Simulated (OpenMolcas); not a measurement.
# Ir⁵⁺ among point charges: CASSCF and CASPT2 levels and susceptibility, part 2 of 2

Aim: the splitting of the states of Ir⁵⁺ in the field of 4 point charges, its lowest levels with spin-orbit coupling and its magnetic susceptibility.

OpenMolcas 26.06; ANO-RCC-VDZP, DKH2, active space 4 electrons in 5 orbitals (5d), orbitals: per spin and parity. Surroundings: 4 point charges of -1 e arranged as a tetrahedron (Td), 2.16 Å from the ion. The steps go on from the part before.

### 7 CASPT2: IPEA 0.25, imaginary shift 0.1 (closed shells correlated: 4f 5s 5p)

The input, a.inp:

```
>>> COPY JOB001 $Project.JobIph
&CASPT2
Multistate=5 1 2 3 4 5
NoMult
Frozen=23
IPEA=0.25
Imaginary=0.1
MaxIter=60
WThr=0.0 0.3 0.05
PrWF=0.5
NoMix
>>> COPY JOB002 $Project.JobIph
&CASPT2
Multistate=45 1 2 3 4 5 6 7 8 9 10 11 12 13 14 15 16 17 18 19 20 21 22
23 24 25 26 27 28 29 30 31 32 33 34 35 36 37 38 39 40 41 42 43 44 45
NoMult
Frozen=23
IPEA=0.25
Imaginary=0.1
MaxIter=60
WThr=0.0 0.3 0.05
PrWF=0.5
NoMix
>>> COPY JOB003 $Project.JobIph
&CASPT2
Multistate=50 1 2 3 4 5 6 7 8 9 10 11 12 13 14 15 16 17 18 19 20 21 22
23 24 25 26 27 28 29 30 31 32 33 34 35 36 37 38 39 40 41 42 43 44 45 46
47 48 49 50
NoMult
Frozen=23
IPEA=0.25
Imaginary=0.1
MaxIter=60
WThr=0.0 0.3 0.05
PrWF=0.5
NoMix
```

The log of the run:

```text
Orbital specifications:
      -----------------------

      Symmetry species                           1
                                                 a
      Frozen orbitals                           23
      Inactive orbitals                         11
      Active orbitals                            5
      Secondary orbitals                        20
      Deleted orbitals                           0
      Number of basis functions                 59
Type of calculation                        SS-CASPT2
      Fock operator                              state-specific
      IPEA shift                                 0.25
      Real shift                                 0.00
      Imaginary shift                            0.10
      The input orbitals will be transformed to quasi-canonical
Reference energy:      -17810.0700309259
      E2 (Non-variational):      -0.2110523616
      Shift correction:          -0.0000708009
      E2 (Variational):          -0.2111231625
      Total energy:          -17810.2811540884
      Residual norm:              0.0000008696
      Reference weight:           0.96442
      Contributions to the CASPT2 correlation energy
      Active & Virtual Only:         -0.0213783272
      One Inactive Excited:          -0.0882737131
      Two Inactive Excited:          -0.1014003213
Reference energy:      -17810.0700309259
      E2 (Non-variational):      -0.2115489375
      Shift correction:          -0.0000715036
      E2 (Variational):          -0.2116204412
      Total energy:          -17810.2816513671
      Residual norm:              0.0000008350
      Reference weight:           0.96422
      Contributions to the CASPT2 correlation energy
      Active & Virtual Only:         -0.0214319910
      One Inactive Excited:          -0.0886792517
      Two Inactive Excited:          -0.1014376949
::    CASPT2 Root  1     Total energy: -17810.28115409
::    CASPT2 Root  2     Total energy: -17810.28165137
::    CASPT2 Root  3     Total energy: -17810.28169252
::    CASPT2 Root  4     Total energy: -17810.27545389
::    CASPT2 Root  5     Total energy: -17810.27542075
Orbital specifications:
      -----------------------

      Symmetry species                           1
                                                 a
      Frozen orbitals                           23
      Inactive orbitals                         11
      Active orbitals                            5
      Secondary orbitals                        20
      Deleted orbitals                           0
      Number of basis functions                 59
Type of calculation                        SS-CASPT2
      Fock operator                              state-specific
      IPEA shift                                 0.25
      Real shift                                 0.00
      Imaginary shift                            0.10
      The input orbitals will be transformed to quasi-canonical
Reference energy:      -17809.9830853730
      E2 (Non-variational):      -0.2131467260
      Shift correction:          -0.0000758948
      E2 (Variational):          -0.2132226208
      Total energy:          -17810.1963079938
      Residual norm:              0.0000003861
      Reference weight:           0.96363
      Contributions to the CASPT2 correlation energy
      Active & Virtual Only:         -0.0212138887
      One Inactive Excited:          -0.0919566519
      Two Inactive Excited:          -0.0999761853
Reference energy:      -17809.9830853730
      E2 (Non-variational):      -0.2131762083
      Shift correction:          -0.0000760276
      E2 (Variational):          -0.2132522359
      Total energy:          -17810.1963376089
      Residual norm:              0.0000003844
      Reference weight:           0.96362
      Contributions to the CASPT2 correlation energy
      Active & Virtual Only:         -0.0212216040
      One Inactive Excited:          -0.0919795387
      Two Inactive Excited:          -0.0999750656
::    CASPT2 Root  1     Total energy: -17810.19630799
::    CASPT2 Root  2     Total energy: -17810.19633761
::    CASPT2 Root  3     Total energy: -17810.19628863
::    CASPT2 Root  4     Total energy: -17810.19465458
::    CASPT2 Root  5     Total energy: -17810.19447802
::    CASPT2 Root  6     Total energy: -17810.19444670
::    CASPT2 Root  7     Total energy: -17810.19258513
::    CASPT2 Root  8     Total energy: -17810.19267581
::    CASPT2 Root  9     Total energy: -17810.19266545
::    CASPT2 Root 10     Total energy: -17810.19074851
::    CASPT2 Root 11     Total energy: -17810.19105403
::    CASPT2 Root 12     Total energy: -17810.19075413
::    CASPT2 Root 13     Total energy: -17810.19081044
::    CASPT2 Root 14     Total energy: -17810.19079192
::    CASPT2 Root 15     Total energy: -17810.18559147
::    CASPT2 Root 16     Total energy: -17810.18559115
::    CASPT2 Root 17     Total energy: -17810.18561126
::    CASPT2 Root 18     Total energy: -17810.18462754
::    CASPT2 Root 19     Total energy: -17810.18456295
::    CASPT2 Root 20     Total energy: -17810.18427507
::    CASPT2 Root 21     Total energy: -17810.18332963
::    CASPT2 Root 22     Total energy: -17810.17885434
::    CASPT2 Root 23     Total energy: -17810.17886498
::    CASPT2 Root 24     Total energy: -17810.17884365
::    CASPT2 Root 25     Total energy: -17810.17515228
::    CASPT2 Root 26     Total energy: -17810.17543120
::    CASPT2 Root 27     Total energy: -17810.17265094
::    CASPT2 Root 28     Total energy: -17810.17267964
::    CASPT2 Root 29     Total energy: -17810.17276669
::    CASPT2 Root 30     Total energy: -17810.17251913
Orbital specifications:
      -----------------------

      Symmetry species                           1
                                                 a
      Frozen orbitals                           23
      Inactive orbitals                         11
      Active orbitals                            5
      Secondary orbitals                        20
      Deleted orbitals                           0
      Number of basis functions                 59
Type of calculation                        SS-CASPT2
      Fock operator                              state-specific
      IPEA shift                                 0.25
      Real shift                                 0.00
      Imaginary shift                            0.10
      The input orbitals will be transformed to quasi-canonical
Reference energy:      -17809.9425940663
      E2 (Non-variational):      -0.2131850695
      Shift correction:          -0.0000713447
      E2 (Variational):          -0.2132564142
      Total energy:          -17810.1558504806
      Residual norm:              0.0000001949
      Reference weight:           0.96422
      Contributions to the CASPT2 correlation energy
      Active & Virtual Only:         -0.0209431042
      One Inactive Excited:          -0.0923576439
      Two Inactive Excited:          -0.0998843214
Reference energy:      -17809.9399656899
      E2 (Non-variational):      -0.2147728306
      Shift correction:          -0.0000743084
      E2 (Variational):          -0.2148471390
      Total energy:          -17810.1548128289
      Residual norm:              0.0000002571
      Reference weight:           0.96343
      Contributions to the CASPT2 correlation energy
      Active & Virtual Only:         -0.0208084277
      One Inactive Excited:          -0.0947745171
      Two Inactive Excited:          -0.0991898858
::    CASPT2 Root  1     Total energy: -17810.15585048
::    CASPT2 Root  2     Total energy: -17810.15481283
::    CASPT2 Root  3     Total energy: -17810.15499432
::    CASPT2 Root  4     Total energy: -17810.15467601
::    CASPT2 Root  5     Total energy: -17810.15223787
::    CASPT2 Root  6     Total energy: -17810.15216650
::    CASPT2 Root  7     Total energy: -17810.15215165
::    CASPT2 Root  8     Total energy: -17810.14814616
::    CASPT2 Root  9     Total energy: -17810.14851198
::    CASPT2 Root 10     Total energy: -17810.14869862
::    CASPT2 Root 11     Total energy: -17810.14735166
::    CASPT2 Root 12     Total energy: -17810.14740878
::    CASPT2 Root 13     Total energy: -17810.14738221
::    CASPT2 Root 14     Total energy: -17810.15022717
::    CASPT2 Root 15     Total energy: -17810.14935462
::    CASPT2 Root 16     Total energy: -17810.14971877
::    CASPT2 Root 17     Total energy: -17810.14946877
::    CASPT2 Root 18     Total energy: -17810.14746300
::    CASPT2 Root 19     Total energy: -17810.14695671
::    CASPT2 Root 20     Total energy: -17810.14317929
::    CASPT2 Root 21     Total energy: -17810.14330294
::    CASPT2 Root 22     Total energy: -17810.14316449
::    CASPT2 Root 23     Total energy: -17810.13378291
::    CASPT2 Root 24     Total energy: -17810.12502495
::    CASPT2 Root 25     Total energy: -17810.12495505
::    CASPT2 Root 26     Total energy: -17810.12506475
::    CASPT2 Root 27     Total energy: -17810.11799407
::    CASPT2 Root 28     Total energy: -17810.11814540
::    CASPT2 Root 29     Total energy: -17810.10039327
::    CASPT2 Root 30     Total energy: -17810.09891883
```

This run took 23 s in all on 1 thread, shared host.

SS-CASPT2: lowest energy less the reference's lowest, -0.2115 hartree; reference weights 0.954 to 0.965.

Spin-free states, with their symmetry labels:

```
state  degeneracy  E (cm-1)  free-ion L (%)
  5T2           3         0         D (100)
   5E           2      1330         D (100)
  3T1           3     18697          H (93)
  3T2           3     19088          H (97)
  3T1           3     19502          H (88)
   3E           2     19884          H (99)
  3T1           3     19909          P (68)
  3T2           3     21048          F (83)
  3T1           3     21291          F (63)
  3A2           1     21546         F (100)
  3T2           3     22528          G (86)
   3E           2     23310          G (99)
  3T1           3     23879          G (87)
  3A1           1     23918         G (100)
  1A1           1     27577          I (76)
  1T1           3     27801          I (87)
  3T2           3     28080         D (100)
  1T2           3     28381          I (99)
   3E           2     28800         D (100)
  1A1           1     28811          G (73)
  1T1           3     28967          G (87)
   1E           2     29167          I (81)
  1A2           1     29268         I (100)
  1T2           3     29436          I (96)
```

With spin-orbit coupling:

| E (cm-1) | Degeneracy | Label | 2S+1 |
| --- | --- | --- | --- |
| 0 | 1 | A1 | 5 |
| 5970 | 3 | T1 | 5 |
| 10750 | 3 | T2 | 5 |
| 11180 | 2 | E | 5 |
| 14360 | 3 | T1 | 5 |
| 14780 | 3 | T2 | 5 |
| 15320 | 1 | A2 | 5 |
| 16880 | 3 | T2 | 5 |
| 17010 | 2 | E | 5 |
| 17060 | 3 | T1 | 5 |
| 17140 | 1 | A1 | 5 |
| 23690 | 1 | A1 | 3 |
| 26130 | 3 | T1 | 3 |
| 26190 | 2 | E | 3 |
| 26270 | 1 | A1 | 3 |
| 26360 | 3 | T2 | 3 |
| 29700 | 1 | A2 | 3 |
| 30400 | 3 | T2 | 3 |
| 30850 | 3 | T1 | 3 |
| 31430 | 3 | T2 | 3 |
| 31500 | 2 | E | 3 |
| 32280 | 3 | T1 | 3 |
| 32640 | 2 | E | 3 |
| 32690 | 3 | T2 | 3 |

Powder χT (cm³ K/mol): 0.00 at 2 K, 0.00 at 5 K, 0.00 at 10 K, 0.00 at 20 K, 0.01 at 50 K, 0.01 at 100 K, 0.02 at 150 K, 0.03 at 200 K, 0.03 at 250 K, 0.04 at 300 K.

### 8 The methods side by side

A. CASSCF
B. SS-CASPT2, IPEA 0.25, imaginary shift 0.1 (closed shells correlated: 4f 5s 5p)

```
method  ground state  first state of that spin (cm-1)  first gap with spin-orbit (cm-1)  χT at 300 K
     A           5T2                          5E 1158                            5477.8         0.04
     B           5T2                          5E 1330                            5972.1         0.04
```

### 9 Outcome

The summary covers parts 1 to 2.

| quantity | value |
| --- | --- |
| method | SS-CASPT2, IPEA 0.25, imaginary shift 0.1 (closed shells correlated: 4f 5s 5p) |
| spin-free ground state | 5T2, 3-fold in its orbital part |
| first state of the same spin within the active space | 5E at 1330 cm⁻¹ |
| lowest level | 1-fold A1 |
| next level | 5972.1 cm⁻¹ |
| χT at 300 K | 0.04 cm³ K/mol |
| effective moment at 300 K | 0.56 μB |

Cost by method:

```
                                                 method  time of its own steps  time with the reference
                                              A. CASSCF                   27 s                     27 s
B. SS-CASPT2, IPEA 0.25, imaginary shift 0.1, +4f 5s 5p                   23 s                     50 s
```

Times are of one thread on a shared host.

What this shows: The spin-free ground state (5T2) comes to 100 % from free-ion D terms and keeps the highest spin of the shell. χT at 300 K is 0.04, against 3.01 cm³ K/mol for the spin alone, so spin-orbit coupling lowers it. An active space of the d shell alone favours high spin; real ions in strong fields can be low spin. CASPT2 does not keep the components of a term degenerate, and the means are used. The field of point charges can differ much from that of real complexes. Point charges carry no covalency, so the field is a model and not that of real ligands.
